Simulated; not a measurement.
An input for the program (TeAs):

The input input.yaml:

```yaml
crystal:
  lattice:
    - [0.0, 2.967667, 2.967667]
    - [2.967667, 0.0, 2.967667]
    - [2.967667, 2.967667, 0.0]
  atoms:
    - { symbol: Te, position: [0.5, 0.5, 0.5] }
    - { symbol: As, position: [0.0, 0.0, 0.0] }
hamiltonian:
  xc: r2scan50
  pseudopotentials: { kind: paw }
  dispersion: d4
magnetization:
  spin_polarized: true
  initial_magnetization: 3.0
  spin_locking: { lock_magnetization: hard }
kpoints:
  mp_grid: { grid: [4, 4, 4] }
scf:
  occupations: { method: fermi_dirac, width: 0.1 }
output:
  eigenvalues: true
dielectric:
  method: response
```

Potentials or basis: built-in PAW.

Launch:

```console
$ dft run input.yaml --threads 2 --pin off --max-ram 5632MiB --backend cpu --events-out ev --progress --plain --runs-dir out
```

Question: How does this run end?

Answer: The run stopped without a result. It printed:

Output:

```text
Error: dielectric: with hamiltonian.xc: <meta-GGA that reads τ> with magnetization.spin_polarized: true — the kernel of the first-order τ under a τ-dependent (meta-GGA) functional is the unpolarised one; set magnetization.spin_polarized: false, or use an LDA functional or a GGA
```

The run behind this (2 atoms in its input) lasted 0.03 s of wall time on 2 threads of Arm Neoverse V1. The host was shared with other jobs. The program was a development build.
